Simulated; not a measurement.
# C: a listed cell, distorted in several ways

Aim: see how energy, forces, stress and gap of C answer to moves of single atoms, random distortions, further strains and shifts, swapped elements, distortions that keep the symmetry. Nothing is relaxed unless a step says so.

Program: an electronic-structure code. Level of theory: DFT PBE, scalar-relativistic, plane waves, PAW. These are calculated values, not measurements.

1 further run of the same task is left out (set aside as unsound or not needed).

## 1. The structure to begin with

It takes space group Fmmm (No. 69, orthorhombic). Conventional cell: a = 2.456 Å, b = 4.254 Å, c = 6.696 Å, α = 90.00°, β = 90.00°, γ = 90.00°. Around C (site symmetry m2m) lie 3 C at 1.42 Å.

As a file:

```cif
data_structure
_symmetry_space_group_name_H-M 'Fmmm'
_symmetry_Int_Tables_number 69
_cell_length_a 2.4560
_cell_length_b 4.2540
_cell_length_c 6.6960
_cell_angle_alpha 90.000
_cell_angle_beta 90.000
_cell_angle_gamma 90.000
_cell_volume 69.96
loop_
_atom_site_label
_atom_site_type_symbol
_atom_site_symmetry_multiplicity
_atom_site_Wyckoff_symbol
_atom_site_fract_x
_atom_site_fract_y
_atom_site_fract_z
_atom_site_occupancy
C1 C 8 h 0.50000 0.66667 0.00000 1
```

The structure comes from the Crystallography Open Database.

## 2. Substitution of an element, cell strained: C → Ge, first probe

Against the listed cell: Ge takes all sites of C, and lengths are scaled by 1.347 as a first guess of the size; strain xx, yy, zz, yz, xz, xy = +2.5, +2.5, +2.5, +0.0, +0.0, +0.0 %.

File input.yaml:

```yaml
crystal:
  lattice:
    - [0.0, 2.9374416303, 4.6236739907]
    - [1.6958995402, 0.0, 4.6236739907]
    - [1.6958995402, 2.9374416303, 0.0]
  atoms:
    - { symbol: Ge, position: [0.16667, 0.83333, 0.16667] }
    - { symbol: Ge, position: [0.83333, 0.16667, 0.83333] }
basis:
  ecutwfc: 420
kpoints:
  mp_grid: { grid: [6, 6, 6] }
hamiltonian:
  xc: pbe
scf:
  occupations: { method: gaussian, width: 0.1 }
output:
  forces: true
  stress: true
  eigenvalues: true
```

Standard output, cut to the lines that bear on the results:

```text
Warning: RAYON_NUM_THREADS=1 ignored (pool sized by the plan → 1); use --threads N
[...]
Pseudopotentials: kind: paw
Pseudopotential: Ge, paw, valence charge 14, recommended cutoff 420 eV (normal), Ge.paw
Functional definition: PBE
[...]
Crystal: 2 atoms, lattice volume = 46.067 Å³
Basis set: ecut = 420 eV, 927 PW (Γ), exchange–correlation on 80×72×48 points (8 copies of the dense FFT grid, shifted against one another)
Bands: 18, of which v1, the nominal top of the filled ones, is band 14 counted from 1 (13 counted from 0)
Symmetry: 8 space group operations
Space group: Fmmm (ITA 69), of the structure as read, at distance tolerance 3.6e-5 Å
k-points: 46 of 216
[...]
SCF iter   1: F=—  HF=-8584.355732 eV  |F-HF|=—  |Δ(HF+E_count)|=         —  Δρ=3.27e-3  dr2=4.41e-3  ethr=1.77e-3  ⟨swp⟩=5.6  Hψ=3957  notcnv=0
[...]
SCF iter   6: F=-8584.356236 eV  HF=-8584.356236 eV  |F-HF|=3.09e-9  |Δ(HF+E_count)|=   2.54e-7  Δρ=2.42e-6  dr2=2.03e-9  ethr=3.57e-10  ⟨swp⟩=5.4  Hψ=3453  notcnv=0
[...]
SCF converged after 6 iterations
Free energy (F): -8584.356236 eV
[...]
E sigma→0 (E₀):  -8584.355646 eV
Entropy (-TS):   -0.001181 eV (-0.590 meV/atom)
Fermi energy:    8.032435 eV
[...]
--- Forces (eV/Å), atoms counted from 1 ---
  atom   1  Ge     0.00000000     0.00649944     0.00000000
  atom   2  Ge     0.00000000    -0.00649944     0.00000000
[...]
--- Stress (GPa, compression-positive) ---
      101.026170       0.000000       0.000000
        0.000000     100.755925       0.000000
        0.000000       0.000000      -0.352661
  P = ⅓ Tr σ = 67.1431 GPa (671.431 kbar)
--- Band table (eV; the first three rows and the last of 46) ---
  k-point 0: bands = ["-17.7454", "-17.6028", "-17.6027", "-17.4343", "-17.4343", "-17.1159", "-17.1158", "-16.8016", "-16.8014", "-16.6918", "-6.9139", "3.6742", "7.5601", "7.5879", "9.9292", "12.9063", "13.0016", "13.0717"]
[...]
```

Wall time 1.4 s (1 thread of an x86-64 CPU, shared host); peak memory 0.39 GiB.

## 3. Substitution of an element, cell strained: C → Ge

Changes to input.yaml since step 2:

```diff
@@ -11,3 +11,3 @@
 kpoints:
-  mp_grid: { grid: [6, 6, 6] }
+  mp_grid: { grid: [12, 12, 12] }
 hamiltonian:
@@ -15,3 +15,3 @@
 scf:
-  occupations: { method: gaussian, width: 0.1 }
+  occupations: { method: gaussian, width: 0.01 }
 output:
```

Standard output, cut to the lines that bear on the results:

```text
Warning: RAYON_NUM_THREADS=1 ignored (pool sized by the plan → 1); use --threads N
[...]
Pseudopotentials: kind: paw
Pseudopotential: Ge, paw, valence charge 14, recommended cutoff 420 eV (normal), Ge.paw
Functional definition: PBE
[...]
Crystal: 2 atoms, lattice volume = 46.067 Å³
Basis set: ecut = 420 eV, 927 PW (Γ), exchange–correlation on 80×72×48 points (8 copies of the dense FFT grid, shifted against one another)
Bands: 18, of which v1, the nominal top of the filled ones, is band 14 counted from 1 (13 counted from 0)
Symmetry: 8 space group operations
Space group: Fmmm (ITA 69), of the structure as read, at distance tolerance 3.6e-5 Å
k-points: 280 of 1728
[...]
SCF iter   1: F=—  HF=-8584.391532 eV  |F-HF|=—  |Δ(HF+E_count)|=         —  Δρ=2.99e-3  dr2=3.78e-3  ethr=1.77e-3  ⟨swp⟩=6.4  Hψ=25311  notcnv=0
[...]
SCF iter   6: F=-8584.392103 eV  HF=-8584.392103 eV  |F-HF|=3.53e-9  |Δ(HF+E_count)|=   2.72e-7  Δρ=2.17e-6  dr2=1.76e-9  ethr=3.57e-10  ⟨swp⟩=5.3  Hψ=21288  notcnv=0
[...]
SCF converged after 6 iterations
Free energy (F): -8584.392103 eV
[...]
E sigma→0 (E₀):  -8584.392094 eV
Entropy (-TS):   -0.000018 eV (-0.009 meV/atom)
Fermi energy:    8.034107 eV
[...]
--- Forces (eV/Å), atoms counted from 1 ---
  atom   1  Ge     0.00000000     0.00903021     0.00000000
  atom   2  Ge     0.00000000    -0.00903021     0.00000000
[...]
--- Stress (GPa, compression-positive) ---
      100.700697       0.000000       0.000000
        0.000000     100.624825       0.000000
        0.000000       0.000000      -0.084442
  P = ⅓ Tr σ = 67.0804 GPa (670.804 kbar)
--- Band table (eV; the first three rows and the last of 280) ---
  k-point 0: bands = ["-17.7455", "-17.6054", "-17.6054", "-17.4348", "-17.4348", "-17.1182", "-17.1182", "-16.8021", "-16.8019", "-16.6917", "-6.9137", "3.6745", "7.5593", "7.5872", "9.9329", "12.9080", "13.0038", "13.0720"]
[...]
```

It took 7.7 s on 1 thread of an x86-64 CPU, shared host; peak memory 0.52 GiB.

## 4. Random moves and strain, cell strained

The change: strain xx, yy, zz, yz, xz, xy = -3.1, -3.3, -4.7, -0.3, +0.3, +0.3 %; atoms moved by 0.06 Å root mean square, at most 0.06 Å.

File input.yaml:

```yaml
crystal:
  lattice:
    - [0.01694691, 2.04636876, 3.18436422]
    - [1.19974952, -0.00654396, 3.19473752]
    - [1.19747891, 2.06138592, -0.00332458]
  atoms:
    - { symbol: C, position: [0.155860883, 0.8534103237, 0.185824204] }
    - { symbol: C, position: [0.844139117, 0.1465896763, 0.814175796] }
basis:
  ecutwfc: 420
kpoints:
  mp_grid: { grid: [14, 14, 14] }
hamiltonian:
  xc: pbe
scf:
  occupations: { method: gaussian, width: 0.02 }
output:
  forces: true
  stress: true
  eigenvalues: true
  populations: true
```

Standard output, cut to the lines that bear on the results:

```text
Warning: RAYON_NUM_THREADS=1 ignored (pool sized by the plan → 1); use --threads N
[...]
Pseudopotentials: kind: paw
Pseudopotential: C, paw, valence charge 4, recommended cutoff 420 eV (normal), C.paw
Functional definition: PBE
[...]
Crystal: 2 atoms, lattice volume = 15.626 Å³
Basis set: ecut = 420 eV, 295 PW (Γ), exchange–correlation on 54×48×32 points (8 copies of the dense FFT grid, shifted against one another)
Bands: 8, of which v1, the nominal top of the filled ones, is band 4 counted from 1 (3 counted from 0)
Symmetry: 2 space group operations
Space group: P-1 (ITA 2), of the structure as read, at distance tolerance 2.5e-5 Å
k-points: 1376 of 2744
[...]
SCF iter   1: F=—  HF=-501.253155 eV  |F-HF|=—  |Δ(HF+E_count)|=         —  Δρ=4.07e-3  dr2=8.40e-4  ethr=1.77e-3  ⟨swp⟩=5.0  Hψ=74700  notcnv=0
[...]
SCF iter   6: F=-501.254676 eV  HF=-501.254676 eV  |F-HF|=4.46e-11  |Δ(HF+E_count)|=   2.93e-9  Δρ=5.02e-7  dr2=1.99e-11  ethr=9.94e-12  ⟨swp⟩=1.7  Hψ=34329  notcnv=0
[...]
SCF converged after 6 iterations
Free energy (F): -501.254676 eV
[...]
E sigma→0 (E₀):  -501.254675 eV
Entropy (-TS):   -0.000000 eV (-0.000 meV/atom)
Fermi energy:    8.319652 eV
[...]
--- Forces (eV/Å), atoms counted from 1 ---
  atom   1  C     -6.90546331    -2.98510277    -0.86123394
  atom   2  C      6.90546331     2.98510277     0.86123394
[...]
--- Stress (GPa, compression-positive) ---
       71.299070      17.760994      -4.154879
       17.761012      55.887131      -2.063679
       -4.154877      -2.063676       6.122788
  P = ⅓ Tr σ = 44.4363 GPa (444.363 kbar)
--- Band table (eV; the first three rows and the last of 1376) ---
  k-point 0: bands = ["-12.1743", "1.3529", "3.9609", "7.2240", "12.6353", "15.5387", "19.5061", "21.2637"]
[...]
--- Löwdin populations: 2 sites ---
  site symbol       q [e]
     0      C      3.9647
     1      C      3.9647
  spilling = 0.008826 (of n_electrons = 8.000000)
```

It took 11 s on 1 thread of an x86-64 CPU, shared host; peak memory 0.52 GiB.

Per atom:

```csv
atom,Löwdin electrons
C1,3.96
C2,3.96
```

Sizes of the forces (eV/Å): C1 7.57, C2 7.57.

## 5. A change within a subgroup

What differs from the listed cell: strain xx, yy, zz, yz, xz, xy = +4.0, +6.4, +3.1, -4.0, -0.5, +2.4 %; atoms moved by 0.15 Å root mean square, at most 0.15 Å.

File input.yaml:

```yaml
crystal:
  lattice:
    - [0.03240987, 2.12827212, 3.36630624]
    - [1.2586746, -0.10482868, 3.44479188]
    - [1.32704199, 2.29128344, -0.09167436]
  atoms:
    - { symbol: C, position: [0.2376633842, 0.7797619444, 0.1107918015] }
    - { symbol: C, position: [0.7623366158, 0.2202380556, 0.8892081985] }
basis:
  ecutwfc: 420
kpoints:
  mp_grid: { grid: [14, 14, 14] }
hamiltonian:
  xc: pbe
scf:
  occupations: { method: gaussian, width: 0.02 }
output:
  forces: true
  stress: true
  eigenvalues: true
```

Standard output, cut to the lines that bear on the results:

```text
Warning: RAYON_NUM_THREADS=1 ignored (pool sized by the plan → 1); use --threads N
[...]
Pseudopotentials: kind: paw
Pseudopotential: C, paw, valence charge 4, recommended cutoff 420 eV (normal), C.paw
Functional definition: PBE
[...]
Crystal: 2 atoms, lattice volume = 19.896 Å³
Basis set: ecut = 420 eV, 393 PW (Γ), exchange–correlation on 54×50×36 points (8 copies of the dense FFT grid, shifted against one another)
Bands: 8, of which v1, the nominal top of the filled ones, is band 4 counted from 1 (3 counted from 0)
Symmetry: 2 space group operations
Space group: P-1 (ITA 2), of the structure as read, at distance tolerance 2.7e-5 Å
k-points: 1376 of 2744
[...]
SCF iter   1: F=—  HF=-499.566818 eV  |F-HF|=—  |Δ(HF+E_count)|=         —  Δρ=8.09e-3  dr2=7.84e-3  ethr=1.77e-3  ⟨swp⟩=4.9  Hψ=74571  notcnv=0
[...]
SCF iter   6: F=-499.568821 eV  HF=-499.568821 eV  |F-HF|=2.38e-10  |Δ(HF+E_count)|=   1.34e-8  Δρ=1.32e-6  dr2=1.51e-10  ethr=7.65e-11  ⟨swp⟩=2.0  Hψ=37520  notcnv=0
[...]
SCF converged after 6 iterations
Free energy (F): -499.568821 eV
[...]
E sigma→0 (E₀):  -499.568779 eV
Entropy (-TS):   -0.000085 eV (-0.042 meV/atom)
Fermi energy:    6.086524 eV
[...]
--- Forces (eV/Å), atoms counted from 1 ---
  atom   1  C     13.64226243    -7.36408251    -0.62746260
  atom   2  C    -13.64226243     7.36408251     0.62746260
[...]
--- Stress (GPa, compression-positive) ---
       37.384988     -42.454391      15.041873
      -42.454392      -8.704973      -6.914597
       15.041879      -6.914601       1.990759
  P = ⅓ Tr σ = 10.2236 GPa (102.236 kbar)
--- Band table (eV; the first three rows and the last of 1376) ---
  k-point 0: bands = ["-13.0956", "-0.4032", "-0.3690", "6.6897", "7.9447", "10.0725", "13.3014", "16.5969"]
[...]
```

It took 9.3 s on 1 thread of an x86-64 CPU, shared host; peak memory 0.58 GiB.

(Part 1 of 2 ends here.)
